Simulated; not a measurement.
TaRh3 under changes of volume

One of the cells (14.378 Å³/atom); the others are scaled copies at fixed shape and fractional positions:

```
Ta Rh
1.0
     3.86000    0.00000    0.00000
     0.00000    3.86000    0.00000
     0.00000    0.00000    3.86000
Ta Rh
1 3
Cartesian
  0.0000 0.0000 0.0000
  1.9300 1.9300 0.0000
  1.9300 0.0000 1.9300
  0.0000 1.9300 1.9300
```

```yaml
Program: an electronic-structure code
Functional: PBEsol
Potentials_or_basis: all-electron LAPW, scalar-relativistic
Cutoff: 281 eV (chosen from the basis error)
Basis_error_allowed: 0.001 eV/atom
k_mesh: 7 × 7 × 7
Occupations: fermi-dirac, width 0.05 eV
Spin: no spin polarisation
```

| volume (Å³/atom) | energy over the lowest point (meV/atom) | pressure (GPa) |
| --- | --- | --- |
| 13.515 | 34.52 | 16.9 |
| 13.803 | 10.96 | 9.5 |
| 14.091 | 0.00 | 2.9 |
| 14.378 | 0.26 | -3.0 |
| 14.666 | 10.51 | -8.2 |
| 14.953 | ? | ? |
| 15.241 | 56.67 | -17.0 |

Task: What does the run at 14.953 Å³/atom give?

Result: Energy over the lowest point 29.64 meV/atom; pressure -12.9 GPa.

Worked out: A Birch-Murnaghan fit of order 3 (a polynomial in V^(-2/3)) to the other rows has its minimum at 14.23 Å³/atom with B0 = V·E''(V) = 292 GPa and B' = 4.7. It gives 29.59 meV/atom at 14.953 Å³/atom, against the run's 29.64, and -dE/dV = -12.9 GPa, against -12.9.

Energies are extrapolated to zero smearing.

Cost: 7 timed runs behind this (PBEsol single point; inputs of 4 atoms) needed 9.6 to 12 s of wall time each (median 9.8 s), on 2 threads of Intel Xeon 6975P-C (Granite Rapids). Launch command: `dft run input.yaml --threads 2 --pin off --max-ram 8192MiB --backend cpu --events-out ev --progress --plain --runs-dir out`. The hosts were shared, so the times are rough. The program was a development build.
